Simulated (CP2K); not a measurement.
Here is a CP2K 2026.2 calculation.

Contents of mopd_scf.inp:

```
&GLOBAL
  PROJECT mopd_scf
  RUN_TYPE ENERGY_FORCE
  PRINT_LEVEL LOW
&END GLOBAL
&FORCE_EVAL
  METHOD QS
  STRESS_TENSOR ANALYTICAL
  &DFT
    BASIS_SET_FILE_NAME BASIS_MOLOPT_UZH
    POTENTIAL_FILE_NAME POTENTIAL_UZH
    &MGRID
      CUTOFF 500
      REL_CUTOFF 60
      NGRIDS 5
    &END MGRID
    &QS
      METHOD GPW
      EPS_DEFAULT 1.0E-10
    &END QS
    &KPOINTS
      SCHEME MONKHORST-PACK 11 11 11
      GAMMA_CENTERED T
      SYMMETRY T
      SYMMETRY_BACKEND SPGLIB
    &END KPOINTS
    &SCF
      SCF_GUESS ATOMIC
      EPS_SCF 1.0E-6
      MAX_SCF 100
      ADDED_MOS 16
      CHOLESKY OFF
      EPS_EIGVAL 1.0E-7
      &DIAGONALIZATION ON
        ALGORITHM STANDARD
      &END DIAGONALIZATION
      &MIXING ON
        METHOD BROYDEN_MIXING
        ALPHA 0.4
        BETA 1.5
        NBUFFER 8
      &END MIXING
      &SMEAR ON
        METHOD GAUSSIAN
        SIGMA [eV] 0.02
      &END SMEAR
    &END SCF
    &XC
      &XC_FUNCTIONAL
        &GGA_X_PBE_SOL
        &END GGA_X_PBE_SOL
        &GGA_C_PBE_SOL
        &END GGA_C_PBE_SOL
      &END XC_FUNCTIONAL
    &END XC
    &PRINT
      &KPOINTS ON
      &END KPOINTS
      &MULLIKEN ON
      &END MULLIKEN
      &MO ON
        ENERGIES T
        OCCUPATION_NUMBERS T
        &EACH
          QS_SCF 0
        &END EACH
        ADD_LAST NUMERIC
      &END MO
    &END PRINT
  &END DFT
  &SUBSYS
    &CELL
      A 4.9133894446 0.0000000000 0.0000000000
      B 4.1295629611 2.6623496361 0.0000000000
      C 4.1295629611 1.2157910330 2.3685349372
      PERIODIC XYZ
    &END CELL
    &COORD
      SCALED
      Pd  0.5000000000 0.5000000000 0.5000000000
      Mo  0.0000000000 0.0000000000 0.0000000000
    &END COORD
    &KIND Pd
      BASIS_SET TZVP-MOLOPT-PBE-GTH-q18
      POTENTIAL GTH-PBE-q18
    &END KIND
    &KIND Mo
      BASIS_SET TZVP-MOLOPT-PBE-GTH-q14
      POTENTIAL GTH-PBE-q14
    &END KIND
    &PRINT
      &ATOMIC_COORDINATES ON
      &END ATOMIC_COORDINATES
      &CELL ON
      &END CELL
    &END PRINT
  &END SUBSYS
  &PRINT
    &FORCES ON
    &END FORCES
    &STRESS_TENSOR ON
    &END STRESS_TENSOR
  &END PRINT
&END FORCE_EVAL
```

Potentials or basis: POTENTIAL_UZH Pd GTH-PBE-q18, Mo GTH-PBE-q14; TZVP-MOLOPT-PBE-GTH basis.

Launch:

```sh
$ OMP_NUM_THREADS=1 cp2k.psmp -i mopd_scf.inp -o mopd_scf.out
```

Problem. Estimate the pressure.

Solution. -7.9 GPa.

Problem. Predict the Mulliken charges.

Solution. Pd +0.20; Mo -0.20 e.

Problem. Estimate the band gap on the k mesh.

Solution. None (metal or under the smearing width).

Stress tensor (GPa, compression positive):
```
-8.10 -0.09 -0.06
-0.09 -7.81 -0.02
-0.06 -0.02 -7.80
```

Caveat: the potentials were made for another functional, which shifts forces and pressure; the basis of atomic orbitals isn't converged, which shifts pressures, moduli and gaps.

Time and hardware: the PBEsol single point behind this (2 atoms in its input) took 5.4 min of wall time on one thread of Arm Neoverse V1. The host was shared with other jobs, which can slow a run.
